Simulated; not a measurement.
# K: a line through a two-coordinate scan

How does the energy of K (P6_3/mmc, No. 194; 2 atoms in the cell) vary with normal strain along x, at amplitude of mode 4 (32 cm⁻¹) = −0.35 Å?

Computed with an electronic-structure code (DFT PBEsol, scalar-relativistic, plane waves, PAW, unless a step's input says otherwise).

1 further run of the same task is left out (set aside as unsound or not needed).

## Step 1: The starting structure

The structure is hexagonal, space group P6_3/mmc (No. 194). Conventional cell: a = 4.650 Å, b = 4.650 Å, c = 7.604 Å, α = 90.00°, β = 90.00°, γ = 120.00°.

As a file:

```
K
1.0
     4.64980    0.00000    0.00000
    -2.32490    4.02685    0.00000
     0.00000    0.00000    7.60444
K
2
Cartesian
  0.0000 2.6846 1.9011
  2.3249 1.3423 5.7033
```

It goes back to an entry of the Materials Project, which need not be the stable form.

It is the result of an earlier relaxation at this level (volume 71.19 Å³/atom; gap on the mesh: none (metal)).

## Step 2: Plan of the line

The energy is mapped over a normal mode and a strain (zone-centre modes of the cell shown) (x along [1 0 0], y along [1 2 0], z along [0 0 1] of the conventional cell).

The axes are (1) amplitude of mode 4 (32 cm⁻¹), largest displacement in the unstrained cell: 5 values from −0.70 Å; (2) normal strain along x: 5 values from −7.0 %.

Nothing else is relaxed (the pattern is fixed in fractional coordinates). Energies count from the relaxed high-symmetry cell. Points are written as (first, second).

The modes come from a phonon run on the reference cell, made beforehand.

Displacement patterns for an amplitude of 1 (Å):

```tsv
atom	x1	y1	z1
K1	1.000	0.000	0.000
K2	-1.000	0.000	0.000
```

## Step 3: Grid point (−0.35 Å, −7.0 %)

Input file input.yaml:

```yaml
crystal:
  lattice:
    - [4.3243174386, 0.0, 0.0]
    - [-2.1621587193, 4.0268481246, 0.0]
    - [0.0, 0.0, 7.6044378776]
  atoms:
    - { symbol: K, position: [0.2580613385, 0.6666666667, 0.25] }
    - { symbol: K, position: [0.7419386615, 0.3333333333, 0.75] }
basis:
  ecutwfc: 420
kpoints:
  mp_grid: { grid: [12, 12, 6] }
hamiltonian:
  xc: pbesol
scf:
  occupations: { method: gaussian, width: 0.15 }
output:
  forces: true
  stress: true
  eigenvalues: true
  write_density: true
  write_potential: true
  elf: true
  volumetric_format: npy
```

On the command line:

```sh
$ dft run input.yaml --threads 1 --pin off --max-ram 2048MiB --backend cpu --events-out ev --progress --plain --runs-dir out
```

The log of the run, shortened:

```text
Warning: RAYON_NUM_THREADS=1 ignored (pool sized by the plan → 1); use --threads N
[...]
Pseudopotentials: kind: paw
Pseudopotential: K, paw, valence charge 9, recommended cutoff 420 eV (normal), K.paw
Functional definition: PBEsol
[...]
Crystal: 2 atoms, lattice volume = 132.419 Å³
Basis set: ecut = 420 eV, 2599 PW (Γ), exchange–correlation on 60×64×108 points (8 copies of the dense FFT grid, shifted against one another)
Bands: 13, of which v1, the nominal top of the filled ones, is band 9 counted from 1 (8 counted from 0)
Symmetry: 4 space group operations
Space group: P21/m (ITA 11), of the structure as read, at distance tolerance 5.1e-5 Å
k-points: 296 of 864
[...]
SCF iter   1: F=—  HF=-3032.037698 eV  |F-HF|=—  |Δ(HF+E_count)|=         —  Δρ=1.25e-3  dr2=1.02e-3  ethr=1.77e-3  ⟨swp⟩=6.0  Hψ=24135  notcnv=0
[...]
SCF iter   6: F=-3032.036391 eV  HF=-3032.036391 eV  |F-HF|=5.00e-9  |Δ(HF+E_count)|=   6.77e-9  Δρ=3.50e-6  dr2=2.32e-8  ethr=5.56e-10  ⟨swp⟩=8.1  Hψ=25729  notcnv=0
[...]
SCF converged after 6 iterations
Free energy (F): -3032.036391 eV
[...]
E sigma→0 (E₀):  -3032.028470 eV
Entropy (-TS):   -0.015843 eV (-7.922 meV/atom)
Fermi energy:    2.156520 eV
[...]
--- Forces (eV/Å), atoms counted from 1 ---
  atom   1  K      0.03624132     0.03600811     0.00000000
  atom   2  K     -0.03624132    -0.03600811    -0.00000000
[...]
--- Stress (GPa, compression-positive) ---
        0.530384       0.155094      -0.000000
        0.155094       0.199721       0.000000
       -0.000000       0.000000       0.234139
  P = ⅓ Tr σ = 0.3214 GPa (3.214 kbar)
--- Band table (eV; the first three rows and the last of 296) ---
  k-point 0: bands = ["-29.7859", "-29.7796", "-13.3889", "-13.3056", "-13.2903", "-13.2878", "-13.2874", "-13.2860", "-0.1519", "2.3729", "2.6278", "6.0851", "6.1107"]
[...]
```

Run time: 27 s. Hardware: 1 thread of Arm Neoverse V2, shared host; peak memory 0.65 GiB.

Density in a lattice plane of the grid's cell (edges 4.32 and 7.60 Å, at 0.333 of the third edge), which holds K.

Values in e/Å³, 12 rows by 6 columns:
```
0.03 0.02 0.02 0.03 0.10 0.09
0.10 0.02 0.02 0.14 1.65 1.45
0.23 0.02 0.02 0.33 3.89 3.61
0.10 0.02 0.02 0.13 1.61 1.42
0.03 0.02 0.02 0.03 0.09 0.09
0.02 0.02 0.02 0.02 0.02 0.02
0.02 0.02 0.02 0.02 0.02 0.02
0.04 0.04 0.02 0.02 0.02 0.02
0.06 0.07 0.03 0.02 0.02 0.02
0.04 0.04 0.02 0.02 0.02 0.02
0.02 0.02 0.02 0.02 0.02 0.02
0.02 0.02 0.02 0.02 0.02 0.02
```
Columns run along the first of these edges and rows up along the second, over one cell in 6 and 12 even steps from the bottom left corner. Atoms in the plane (fractional): K at (0.74, 0.75).

ELF in the same plane.

Values, 12 rows by 6 columns:
```
0.04 0.32 0.28 0.04 0.20 0.18
0.22 0.11 0.08 0.32 0.86 0.86
0.51 0.07 0.05 0.63 0.77 0.81
0.22 0.11 0.08 0.32 0.87 0.86
0.04 0.32 0.27 0.04 0.20 0.18
0.23 0.38 0.46 0.27 0.11 0.11
0.08 0.08 0.23 0.50 0.49 0.26
0.05 0.05 0.06 0.39 0.44 0.08
0.10 0.13 0.05 0.32 0.37 0.05
0.05 0.05 0.07 0.39 0.44 0.08
0.08 0.08 0.23 0.50 0.49 0.26
0.24 0.39 0.46 0.27 0.10 0.10
```
Columns run along the first of these edges and rows up along the second, over one cell in 6 and 12 even steps from the bottom left corner. Atoms in the plane (fractional): K at (0.74, 0.75).

Both are smooth fields of the valence electrons: close to the nuclei they are not physical.

Energy on the map's scale: 30 meV.

## Step 4: Variant: ecutrho_ratio 6

Edit input.yaml of step 3 so:

```diff
@@ -10,2 +10,3 @@
   ecutwfc: 420
+  ecutrho_ratio: 6
 kpoints:
@@ -18,7 +19,3 @@
   forces: true
+  eigenvalues: true
   stress: true
-  eigenvalues: true
-  write_density: true
-  write_potential: true
-  elf: true
-  volumetric_format: npy
```

On the command line:

```sh
$ dft run input.yaml --threads 1 --pin off --max-ram 2048MiB --backend cpu --events-out ev --progress --plain --runs-dir out
```

The log of the run, shortened:

```text
Warning: RAYON_NUM_THREADS=1 ignored (pool sized by the plan → 1); use --threads N
[...]
Pseudopotentials: kind: paw
Pseudopotential: K, paw, valence charge 9, recommended cutoff 420 eV (normal), K.paw
Functional definition: PBEsol
[...]
Crystal: 2 atoms, lattice volume = 132.419 Å³
Basis set: ecut = 420 eV, 2599 PW (Γ), exchange–correlation on 72×80×128 points (8 copies of the dense FFT grid, shifted against one another)
Bands: 13, of which v1, the nominal top of the filled ones, is band 9 counted from 1 (8 counted from 0)
Symmetry: 4 space group operations
Space group: P21/m (ITA 11), of the structure as read, at distance tolerance 5.1e-5 Å
k-points: 296 of 864
[...]
SCF iter   1: F=—  HF=-3032.037689 eV  |F-HF|=—  |Δ(HF+E_count)|=         —  Δρ=1.25e-3  dr2=1.02e-3  ethr=1.77e-3  ⟨swp⟩=6.0  Hψ=24135  notcnv=0
[...]
SCF iter   6: F=-3032.036391 eV  HF=-3032.036391 eV  |F-HF|=4.99e-9  |Δ(HF+E_count)|=   6.92e-9  Δρ=3.49e-6  dr2=2.31e-8  ethr=5.56e-10  ⟨swp⟩=5.2  Hψ=18615  notcnv=0
[...]
SCF converged after 6 iterations
Free energy (F): -3032.036391 eV
[...]
E sigma→0 (E₀):  -3032.028470 eV
Entropy (-TS):   -0.015843 eV (-7.922 meV/atom)
Fermi energy:    2.156520 eV
[...]
--- Forces (eV/Å), atoms counted from 1 ---
  atom   1  K      0.03624259     0.03600766     0.00000000
  atom   2  K     -0.03624259    -0.03600766    -0.00000000
[...]
--- Stress (GPa, compression-positive) ---
        0.530383       0.155094      -0.000000
        0.155094       0.199720       0.000000
       -0.000000       0.000000       0.234142
  P = ⅓ Tr σ = 0.3214 GPa (3.214 kbar)
--- Band table (eV; the first three rows and the last of 296) ---
  k-point 0: bands = ["-29.7859", "-29.7796", "-13.3889", "-13.3056", "-13.2903", "-13.2878", "-13.2874", "-13.2860", "-0.1519", "2.3729", "2.6278", "6.0851", "6.1107"]
[...]
```

Run time: 20 s. Hardware: 1 thread of Arm Neoverse V2, shared host; peak memory 0.7 GiB.

```tsv
run	ending	energy change	pressure (GPa)	gap (eV)	force (eV/Å)	cycles	time
step 3	converged	0	0.3	0.00	0.05	6	27 s
variant	converged	0.0 meV/atom	0.3	0.00	0.05	6	20 s
```

Changing the numerical grids leaves the energy as it was (0.0 meV/atom).

## Step 5: Grid point (−0.35 Å, −3.5 %)

Edit input.yaml of step 3 so:

```diff
@@ -2,4 +2,4 @@
   lattice:
-    - [4.3243174386, 0.0, 0.0]
-    - [-2.1621587193, 4.0268481246, 0.0]
+    - [4.487060568, 0.0, 0.0]
+    - [-2.243530284, 4.0268481246, 0.0]
     - [0.0, 0.0, 7.6044378776]
@@ -20,5 +20 @@
   eigenvalues: true
-  write_density: true
-  write_potential: true
-  elf: true
-  volumetric_format: npy
```

On the command line:

```sh
$ dft run input.yaml --threads 1 --pin off --max-ram 2048MiB --backend cpu --events-out ev --progress --plain --runs-dir out
```

The log of the run, shortened:

```text
Warning: RAYON_NUM_THREADS=1 ignored (pool sized by the plan → 1); use --threads N
[...]
Pseudopotentials: kind: paw
Pseudopotential: K, paw, valence charge 9, recommended cutoff 420 eV (normal), K.paw
Functional definition: PBEsol
[...]
Crystal: 2 atoms, lattice volume = 137.402 Å³
Basis set: ecut = 420 eV, 2707 PW (Γ), exchange–correlation on 60×64×108 points (8 copies of the dense FFT grid, shifted against one another)
Bands: 13, of which v1, the nominal top of the filled ones, is band 9 counted from 1 (8 counted from 0)
Symmetry: 4 space group operations
Space group: P21/m (ITA 11), of the structure as read, at distance tolerance 5.2e-5 Å
k-points: 296 of 864
[...]
SCF iter   1: F=—  HF=-3032.048793 eV  |F-HF|=—  |Δ(HF+E_count)|=         —  Δρ=1.23e-3  dr2=1.02e-3  ethr=1.77e-3  ⟨swp⟩=6.1  Hψ=24450  notcnv=0
[...]
SCF iter   6: F=-3032.047612 eV  HF=-3032.047612 eV  |F-HF|=3.83e-9  |Δ(HF+E_count)|=   3.14e-8  Δρ=3.10e-6  dr2=1.79e-8  ethr=5.56e-10  ⟨swp⟩=5.4  Hψ=19115  notcnv=0
[...]
SCF converged after 6 iterations
Free energy (F): -3032.047612 eV
[...]
E sigma→0 (E₀):  -3032.039527 eV
Entropy (-TS):   -0.016168 eV (-8.084 meV/atom)
Fermi energy:    1.988012 eV
[...]
--- Forces (eV/Å), atoms counted from 1 ---
  atom   1  K      0.04034491     0.02953768     0.00000000
  atom   2  K     -0.04034491    -0.02953768     0.00000000
[...]
--- Stress (GPa, compression-positive) ---
        0.202892       0.165828       0.000000
        0.165828       0.089239       0.000000
        0.000000       0.000000       0.163382
  P = ⅓ Tr σ = 0.1518 GPa (1.518 kbar)
--- Band table (eV; the first three rows and the last of 296) ---
  k-point 0: bands = ["-29.9641", "-29.9583", "-13.5639", "-13.4883", "-13.4721", "-13.4706", "-13.4702", "-13.4692", "-0.2601", "2.2663", "2.5103", "5.9245", "6.0141"]
[...]
```

Wall time 21 s (1 thread of Arm Neoverse V2, shared host); peak memory 0.67 GiB.

On the map this point reads 19 meV.

## Step 6: The run at (−0.35 Å, 0.0 %)

Edit input.yaml of step 5 so:

```diff
@@ -2,4 +2,4 @@
   lattice:
-    - [4.487060568, 0.0, 0.0]
-    - [-2.243530284, 4.0268481246, 0.0]
+    - [4.6498036974, 0.0, 0.0]
+    - [-2.3249018487, 4.0268481246, 0.0]
     - [0.0, 0.0, 7.6044378776]
```

On the command line:

```sh
$ dft run input.yaml --threads 1 --pin off --max-ram 2048MiB --backend cpu --events-out ev --progress --plain --runs-dir out
```

The log of the run, shortened:

```text
Warning: RAYON_NUM_THREADS=1 ignored (pool sized by the plan → 1); use --threads N
[...]
Pseudopotentials: kind: paw
Pseudopotential: K, paw, valence charge 9, recommended cutoff 420 eV (normal), K.paw
Functional definition: PBEsol
[...]
Crystal: 2 atoms, lattice volume = 142.386 Å³
Basis set: ecut = 420 eV, 2779 PW (Γ), exchange–correlation on 64×64×108 points (8 copies of the dense FFT grid, shifted against one another)
Bands: 13, of which v1, the nominal top of the filled ones, is band 9 counted from 1 (8 counted from 0)
Symmetry: 4 space group operations
Space group: P21/m (ITA 11), of the structure as read, at distance tolerance 5.2e-5 Å
k-points: 296 of 864
[...]
SCF iter   1: F=—  HF=-3032.050664 eV  |F-HF|=—  |Δ(HF+E_count)|=         —  Δρ=1.20e-3  dr2=1.07e-3  ethr=1.77e-3  ⟨swp⟩=6.1  Hψ=24723  notcnv=0
[...]
SCF iter   6: F=-3032.049678 eV  HF=-3032.049678 eV  |F-HF|=3.08e-9  |Δ(HF+E_count)|=   2.60e-8  Δρ=3.01e-6  dr2=1.90e-8  ethr=5.56e-10  ⟨swp⟩=5.7  Hψ=19068  notcnv=0
[...]
SCF converged after 6 iterations
Free energy (F): -3032.049678 eV
[...]
E sigma→0 (E₀):  -3032.041470 eV
Entropy (-TS):   -0.016417 eV (-8.208 meV/atom)
Fermi energy:    1.836486 eV
[...]
--- Forces (eV/Å), atoms counted from 1 ---
  atom   1  K      0.04416977     0.02327302     0.00000000
  atom   2  K     -0.04416977    -0.02327302     0.00000000
[...]
--- Stress (GPa, compression-positive) ---
       -0.060428       0.173733       0.000000
        0.173733      -0.005329       0.000000
        0.000000       0.000000       0.103059
  P = ⅓ Tr σ = 0.0124 GPa (0.124 kbar)
--- Band table (eV; the first three rows and the last of 296) ---
  k-point 0: bands = ["-30.1349", "-30.1294", "-13.7313", "-13.6624", "-13.6461", "-13.6447", "-13.6444", "-13.6426", "-0.3587", "2.1696", "2.4025", "5.7383", "5.8699"]
[...]
```

Wall time 22 s (1 thread of Arm Neoverse V2, shared host); peak memory 0.69 GiB.

Energy on the map's scale: 17 meV.

## Step 7: Grid point (−0.35 Å, 3.5 %)

Edit input.yaml of step 6 so:

```diff
@@ -2,4 +2,4 @@
   lattice:
-    - [4.6498036974, 0.0, 0.0]
-    - [-2.3249018487, 4.0268481246, 0.0]
+    - [4.8125468268, 0.0, 0.0]
+    - [-2.4062734134, 4.0268481246, 0.0]
     - [0.0, 0.0, 7.6044378776]
```

On the command line:

```sh
$ dft run input.yaml --threads 1 --pin off --max-ram 2048MiB --backend cpu --events-out ev --progress --plain --runs-dir out
```

The log of the run, shortened:

```text
Warning: RAYON_NUM_THREADS=1 ignored (pool sized by the plan → 1); use --threads N
[...]
Pseudopotentials: kind: paw
Pseudopotential: K, paw, valence charge 9, recommended cutoff 420 eV (normal), K.paw
Functional definition: PBEsol
[...]
Crystal: 2 atoms, lattice volume = 147.369 Å³
Basis set: ecut = 420 eV, 2861 PW (Γ), exchange–correlation on 72×64×108 points (8 copies of the dense FFT grid, shifted against one another)
Bands: 13, of which v1, the nominal top of the filled ones, is band 9 counted from 1 (8 counted from 0)
Symmetry: 4 space group operations
Space group: P21/m (ITA 11), of the structure as read, at distance tolerance 5.3e-5 Å
k-points: 296 of 864
[...]
SCF iter   1: F=—  HF=-3032.045327 eV  |F-HF|=—  |Δ(HF+E_count)|=         —  Δρ=1.20e-3  dr2=1.23e-3  ethr=1.77e-3  ⟨swp⟩=6.0  Hψ=24804  notcnv=0
[...]
SCF iter   6: F=-3032.044406 eV  HF=-3032.044406 eV  |F-HF|=2.75e-9  |Δ(HF+E_count)|=   1.29e-8  Δρ=3.62e-6  dr2=3.05e-8  ethr=5.56e-10  ⟨swp⟩=5.9  Hψ=20229  notcnv=0
[...]
SCF converged after 6 iterations
Free energy (F): -3032.044406 eV
[...]
E sigma→0 (E₀):  -3032.036035 eV
Entropy (-TS):   -0.016742 eV (-8.371 meV/atom)
Fermi energy:    1.700336 eV
[...]
--- Forces (eV/Å), atoms counted from 1 ---
  atom   1  K      0.04763307     0.01723488     0.00000000
  atom   2  K     -0.04763307    -0.01723488     0.00000000
[...]
--- Stress (GPa, compression-positive) ---
       -0.269837       0.178350       0.000000
        0.178350      -0.085811       0.000000
        0.000000       0.000000       0.051252
  P = ⅓ Tr σ = -0.1015 GPa (-1.015 kbar)
--- Band table (eV; the first three rows and the last of 296) ---
  k-point 0: bands = ["-30.2980", "-30.2929", "-13.8909", "-13.8277", "-13.8118", "-13.8101", "-13.8096", "-13.8076", "-0.4492", "2.0814", "2.3032", "5.5291", "5.6239"]
[...]
```

Wall time 22 s (1 thread of Arm Neoverse V2, shared host); peak memory 0.7 GiB.

Energy on the map's scale: 22 meV.

## Step 8: Grid point (−0.35 Å, 7.0 %)

Edit input.yaml of step 7 so:

```diff
@@ -2,4 +2,4 @@
   lattice:
-    - [4.8125468268, 0.0, 0.0]
-    - [-2.4062734134, 4.0268481246, 0.0]
+    - [4.9752899562, 0.0, 0.0]
+    - [-2.4876449781, 4.0268481246, 0.0]
     - [0.0, 0.0, 7.6044378776]
```

On the command line:

```sh
$ dft run input.yaml --threads 1 --pin off --max-ram 2048MiB --backend cpu --events-out ev --progress --plain --runs-dir out
```

The log of the run, shortened:

```text
Warning: RAYON_NUM_THREADS=1 ignored (pool sized by the plan → 1); use --threads N
[...]
Pseudopotentials: kind: paw
Pseudopotential: K, paw, valence charge 9, recommended cutoff 420 eV (normal), K.paw
Functional definition: PBEsol
[...]
Crystal: 2 atoms, lattice volume = 152.353 Å³
Basis set: ecut = 420 eV, 2925 PW (Γ), exchange–correlation on 72×64×108 points (8 copies of the dense FFT grid, shifted against one another)
Bands: 13, of which v1, the nominal top of the filled ones, is band 9 counted from 1 (8 counted from 0)
Symmetry: 4 space group operations
Space group: P21/m (ITA 11), of the structure as read, at distance tolerance 5.3e-5 Å
k-points: 296 of 864
[...]
SCF iter   1: F=—  HF=-3032.034302 eV  |F-HF|=—  |Δ(HF+E_count)|=         —  Δρ=1.18e-3  dr2=1.36e-3  ethr=1.77e-3  ⟨swp⟩=6.1  Hψ=24936  notcnv=0
[...]
SCF iter   6: F=-3032.033449 eV  HF=-3032.033449 eV  |F-HF|=1.51e-9  |Δ(HF+E_count)|=   6.15e-9  Δρ=4.00e-6  dr2=4.03e-8  ethr=5.56e-10  ⟨swp⟩=5.9  Hψ=20232  notcnv=0
[...]
SCF converged after 6 iterations
Free energy (F): -3032.033449 eV
[...]
E sigma→0 (E₀):  -3032.024607 eV
Entropy (-TS):   -0.017685 eV (-8.842 meV/atom)
Fermi energy:    1.575140 eV
[...]
--- Forces (eV/Å), atoms counted from 1 ---
  atom   1  K      0.05066316     0.01147240     0.00000000
  atom   2  K     -0.05066316    -0.01147240    -0.00000000
[...]
--- Stress (GPa, compression-positive) ---
       -0.425487       0.179575       0.000000
        0.179575      -0.157774      -0.000000
        0.000000      -0.000000       0.002103
  P = ⅓ Tr σ = -0.1937 GPa (-1.937 kbar)
--- Band table (eV; the first three rows and the last of 296) ---
  k-point 0: bands = ["-30.4531", "-30.4483", "-14.0425", "-13.9843", "-13.9690", "-13.9670", "-13.9662", "-13.9643", "-0.5325", "2.0005", "2.2115", "5.3074", "5.3448"]
[...]
```

Wall time 22 s (1 thread of Arm Neoverse V2, shared host); peak memory 0.72 GiB.

That is 33 meV from the zero.

## Step 9: What came out

```
normal strain along x (%)  step  energy (meV)  slope (meV per %)  pressure (GPa)  largest force on an atom (eV/Å)
                     −7.0     3            30               −4.7            0.32                            0.051
                     −3.5     5            19               −1.8            0.15                            0.050
                      0.0     6            17                0.5            0.01                            0.050
                      3.5     7            22                2.4           −0.10                            0.051
                      7.0     8            33                3.8           −0.19                            0.052
```

Energies count from the relaxed high-symmetry cell. Slopes come from the forces (and the stress, where the cell changes), not from differences of energies.

```tsv
run	outcome
step 4, run with ecutrho_ratio 6 (against step 3)	0.0 meV/atom
```

What this shows: The lowest point of the line is at 0.0 %, 17 meV from the zero. Energies and slopes round the minimum, fitted together, put the minimum at −0.88 %, with a curvature of about 0.63 meV per %². The highest point computed, at 7.0 %, lies 16 meV above the lowest. This is one cut through a surface in two coordinates; the map's lowest point lies off it. With the other coordinates free, the energies away from the reference would be the same or lower.
